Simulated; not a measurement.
# AlAs+ (quartet): one geometry, many settings at distance Al1–As2 = 2.773 Å

Aim: run AlAs+ (quartet) at one geometry under a spread of methods and options, and see what each costs and gives.

The runs use an electronic-structure code, Gaussian basis; the settings change from run to run.

16 further runs of the same task are left out: 2 for a known fault of the program, 13 that didn't finish, 1 set aside as unsound or not needed.

## Step 1: The geometry

The geometry derives from a PBE0/def2-TZVP stationary point (not a proven minimum). One bond is set to the value named and the two fragments are kept rigid. No spin-orbit coupling is included. The filled d shell of As may be among the frozen orbitals whatever the setting's name suggests; the logs give the count.

2 atoms, charge 1, spin multiplicity 4.

Atoms are counted from 1 here; the program's logs count them from 0.

Bond lengths: Al1–As2 2.773 Å.

## Step 2: NEVPT2(3,7)/6-31G*

File in.yaml:

```yaml
crystal:
  periodic: [false, false, false]
  atoms:
    - {symbol: Al, position_ang: [0.000000, 0.000000, 0.000000]}
    - {symbol: As, position_ang: [0.000000, 0.000000, 2.773000]}
basis:
  gaussian: {orbitals: "6-31G*"}
total_charge: 1
magnetization: {spin_polarized: false, initial_magnetization: 3}
correlation: {method: sc_nevpt2, electrons: valence, active_space: {window: {electrons: 3, orbitals: 7}}}
output: {forces: true}
```

The run is started by

```
$ dft run in.yaml --threads 1 --pin off --events-out ev --progress --plain --max-ram 2393MiB
```

Log:

```text
Functional definition: HF
  name "HF"
  cite "Fock, Z. Phys. 61, 126 (1930) doi:10.1007/BF01340294"
  parent pbe
  exchange = exact_x
  correlation = 0
496 factors; integrals over basis functions are off by at most 8.5e-4 eV
mean field evaluation 1: about -67362.4407 eV, gradient 1.1e1 eV
mean field evaluation 2: about -67362.4492 eV, gradient 1.1e1 eV
mean field evaluation 4: about -67363.3202 eV, gradient 1.2e0 eV
mean field evaluation 8: about -67363.3794 eV, gradient 3.4e-1 eV
mean field evaluation 16: about -67363.3853 eV, gradient 5.0e-6 eV
mean field -67363.38526676 eV, -2475.5587480111 hartree, gradient 5.0e-6 eV, S^2 3.750000; 0 other end points of the search recorded, 0 dependent functions left out
reference -67363.38526676 eV, -2475.5587480111 hartree; 24, 21 occupied and 30, 33 virtual orbitals, 496 factors
state -67363.61280570 eV, -2475.5671099128 hartree
state -67363.61280570 eV, -2475.5671099128 hartree; corrected -67370.30195620 eV, -2475.8129316595 hartree
the calculation of the forces begins
WARN: the results are in doubt because close orbitals or states may skew the forces
Total energy: -67370.30195620 eV, -2475.8129316595 hartree
Atom 0 at     0.000000     0.000000     0.000000 Å, force    -0.000000     0.000000    -0.091717 eV/Å
Atom 1 at     0.000000     0.000000     2.773000 Å, force     0.000000    -0.000000     0.091717 eV/Å
Dipole moment:    -0.000000     0.000000    -1.247431 e Å
In doubt: close orbitals or states may skew the forces
```

It took 5.5 s on 1 thread of Arm Neoverse V2, shared host.

From the report: 19 determinants; active occupations 1.00, 1.00, 0.99, 0.00, 0.00, 0.00, 0.00. Mind the lines of doubt at the end of the log.

## Step 3: BCCD on ROHF/def2-SVPD

File in.yaml:

```yaml
crystal:
  periodic: [false, false, false]
  atoms:
    - {symbol: Al, position_ang: [0.000000, 0.000000, 0.000000]}
    - {symbol: As, position_ang: [0.000000, 0.000000, 2.773000]}
basis:
  gaussian: {orbitals: def2-SVPD, fitting: {mean_field: def2-universal-jkfit}}
total_charge: 1
magnetization: {spin_polarized: false, initial_magnetization: 3}
correlation: {method: bccd, electrons: outside_noble_gas}
```

The command is unchanged.

Log (excerpt; [...] marks lines left out):

```text
Functional definition: HF
  name "HF"
  cite "Fock, Z. Phys. 61, 126 (1930) doi:10.1007/BF01340294"
  parent pbe
[...]
394 factors; integrals over basis functions are off by at most 1.6e-1 eV
[...]
mean field -67361.94847558 eV, -2475.5059469089 hartree, gradient 1.5e-6 eV, S^2 3.750000; 0 other end points of the search recorded, 0 dependent functions left out
19 core orbitals not correlated: weight in the atoms' cores, before any rotation towards them, 1.000 or more for the frozen orbitals, at most 0.000 for the correlated occupied ones
reference -67361.94847558 eV, -2475.5059469089 hartree; 5, 2 occupied and 38, 41 virtual orbitals, 394 factors
second order -2.53940948 eV of doubles, -0.03788270 eV of singles
cycle   1  -3.11296646 eV  change   -5.3e-1 eV  update   7.3e-2
[...]
cycle  11  -3.32605228 eV  change    2.6e-6 eV  update   5.1e-6
Total energy: -67365.27452786 eV, -2475.6281770758 hartree
```

Wall time 1.8 s (1 thread of Arm Neoverse V2, shared host).

From the report: correlation -3.3261 eV; largest double amplitude 0.09.

## Step 4: BCCD on UHF/cc-pVDZ

File in.yaml:

```yaml
crystal:
  periodic: [false, false, false]
  atoms:
    - {symbol: Al, position_ang: [0.000000, 0.000000, 0.000000]}
    - {symbol: As, position_ang: [0.000000, 0.000000, 2.773000]}
basis:
  gaussian: {orbitals: cc-pVDZ}
total_charge: 1
magnetization: {spin_polarized: true, initial_magnetization: 3}
correlation: {method: bccd, electrons: valence}
accuracy: high
output: {forces: true}
```

The command is unchanged.

Log (excerpt; [...] marks lines left out):

```text
Functional definition: HF
  name "HF"
  cite "Fock, Z. Phys. 61, 126 (1930) doi:10.1007/BF01340294"
  parent pbe
[...]
828 factors; integrals over basis functions are off by at most 4.5e-9 eV
[...]
mean field -67371.09008897 eV, -2475.8418950047 hartree, gradient 2.3e-8 eV, S^2 3.798278; 4 other end points of the search recorded, 0 dependent functions left out
14 core orbitals not correlated: weight in the atoms' cores, before any rotation towards them, 1.000 or more for the frozen orbitals, at most 0.000 for the correlated occupied ones
reference -67371.09008897 eV, -2475.8418950047 hartree; 10, 7 occupied and 21, 24 virtual orbitals, 828 factors
second order -2.75632802 eV of doubles, -0.00000000 eV of singles
cycle   1  -3.25141914 eV  change   -5.0e-1 eV  update   7.2e-2
[...]
cycle  22  -3.49454396 eV  change  -2.2e-10 eV  update   1.7e-9
[...]
Total energy: -67374.58463293 eV, -2475.9703171265 hartree
Atom 0 at     0.000000     0.000000     0.000000 Å, force     0.000000    -0.000000    -0.120951 eV/Å
Atom 1 at     0.000000     0.000000     2.773000 Å, force    -0.000000     0.000000     0.120951 eV/Å
Dipole moment:     0.000000     0.000000    -1.195736 e Å
```

It took 7.5 s on 1 thread of Arm Neoverse V2, shared host.

From the report: ⟨S²⟩ of the determinant 3.798 (pure quartet: 3.75); correlation -3.4945 eV; largest double amplitude 0.09.

## Step 5: CCSD on ROHF/def2-SVP

File in.yaml:

```yaml
crystal:
  periodic: [false, false, false]
  atoms:
    - {symbol: Al, position_ang: [0.000000, 0.000000, 0.000000]}
    - {symbol: As, position_ang: [0.000000, 0.000000, 2.773000]}
basis:
  gaussian: {orbitals: def2-SVP}
total_charge: 1
magnetization: {spin_polarized: false, initial_magnetization: 3}
correlation: {method: ccsd, electrons: outside_noble_gas}
accuracy: high
output: {forces: true}
```

Same command.

Log (excerpt; [...] marks lines left out):

```text
Functional definition: HF
  name "HF"
  cite "Fock, Z. Phys. 61, 126 (1930) doi:10.1007/BF01340294"
  parent pbe
[...]
788 factors; integrals over basis functions are off by at most 4.5e-9 eV
[...]
mean field -67361.88438304 eV, -2475.5035915515 hartree, gradient 3.8e-8 eV, S^2 3.750000; 0 other end points of the search recorded, 0 dependent functions left out
19 core orbitals not correlated: weight in the atoms' cores, before any rotation towards them, 1.000 or more for the frozen orbitals, at most 0.000 for the correlated occupied ones
reference -67361.88438304 eV, -2475.5035915515 hartree; 5, 2 occupied and 26, 29 virtual orbitals, 788 factors
second order -2.46487464 eV of doubles, -0.03461441 eV of singles
cycle   1  -3.01328193 eV  change   -5.1e-1 eV  update   7.2e-2
[...]
cycle  23  -3.24662512 eV  change   2.6e-10 eV  update  3.5e-10
[...]
Total energy: -67365.13100816 eV, -2475.6229028241 hartree
Atom 0 at     0.000000     0.000000     0.000000 Å, force    -0.000000     0.000000    -0.069937 eV/Å
Atom 1 at     0.000000     0.000000     2.773000 Å, force     0.000000    -0.000000     0.069937 eV/Å
Dipole moment:    -0.000000     0.000000    -1.209334 e Å
```

Run time: 3.4 s. Hardware: 1 thread of Arm Neoverse V2, shared host.

From the report: correlation -3.2466 eV; T1 0.032; largest double amplitude 0.10.

## Step 6: CCSDT(Q)/B/def2-mTZVP

File in.yaml:

```yaml
crystal:
  periodic: [false, false, false]
  atoms:
    - {symbol: Al, position_ang: [0.000000, 0.000000, 0.000000]}
    - {symbol: As, position_ang: [0.000000, 0.000000, 2.773000]}
basis:
  gaussian: {orbitals: def2-mTZVP}
total_charge: 1
magnetization: {spin_polarized: false, initial_magnetization: 3}
hamiltonian: {xc: {name: PBE}}
correlation: {method: ccsdt_q_b, electrons: outside_noble_gas}
output: {forces: true}
```

Same command.

Log (excerpt; [...] marks lines left out):

```text
Functional definition: PBE
  name "PBE"
  cite "Perdew, Burke & Ernzerhof, Phys. Rev. Lett. 77, 3865 (1996) doi:10.1103/PhysRevLett.77.3865"
  parent pbe
[...]
772 factors; integrals over basis functions are off by at most 2.0e-7 eV
[...]
mean field -67416.26352275 eV, -2477.5019880764 hartree, gradient 8.6e-6 eV, S^2 3.750000; 0 other end points of the search recorded, 0 dependent functions left out
[...]
19 core orbitals not correlated: weight in the atoms' cores, before any rotation towards them, 1.000 or more for the frozen orbitals, at most 0.000 for the correlated occupied ones
reference -67370.89949487 eV, -2475.8348908008 hartree; 5, 2 occupied and 34, 37 virtual orbitals, 772 factors
second order -2.64987232 eV of doubles, -0.28606295 eV of singles
cycle   1  -3.35189793 eV  change   -4.1e-1 eV  update   7.4e-2
[...]
cycle  16  -3.68445517 eV  change    6.3e-7 eV  update   4.2e-7
perturbative correction -0.00494144 eV, -0.0001815944 hartree
[...]
Total energy: -67374.58889148 eV, -2475.9704736253 hartree
Atom 0 at     0.000000     0.000000     0.000000 Å, force     0.000000     0.000000    -0.030755 eV/Å
Atom 1 at     0.000000     0.000000     2.773000 Å, force    -0.000000    -0.000000     0.030755 eV/Å
Dipole moment:    -0.000000     0.000000    -1.235674 e Å
```

Wall time 62 s (1 thread of Arm Neoverse V2, shared host); peak memory 0.95 GiB.

From the report: correlation -3.6894 eV; T1 0.042; largest double amplitude 0.10. The orbitals are Kohn-Sham ones, so correlation energy and T1 don't compare with those on Hartree-Fock orbitals.

## Step 7: The runs in one table

 † marks a result that the program doubts.

```csv
level,correlated,functions,energy (eV),time
"NEVPT2(3,7)/6-31G* †",valence,54,-67370.3020,5.5 s
BCCD on ROHF/def2-SVPD,outside noble gas,62,-67365.2745,1.8 s
BCCD on UHF/cc-pVDZ,valence,45,-67374.5846,7.5 s
CCSD on ROHF/def2-SVP,outside noble gas,50,-67365.1310,3.4 s
CCSDT(Q)/B/def2-mTZVP (on PBE orbitals),outside noble gas,58,-67374.5889,62 s
```

## Step 8: Summary of results

```
quantity                                          value
    runs                                              5
quickest                  BCCD on ROHF/def2-SVPD, 1.8 s
 slowest  CCSDT(Q)/B/def2-mTZVP (on PBE orbitals), 62 s
```

In words: Total energies in different bases, with other cores or another treatment of relativity can't be set against each other. CCSDT(Q)/B/def2-mTZVP (on PBE orbitals) took 34 times as long as BCCD on ROHF/def2-SVPD; the jobs differ in more than the method.
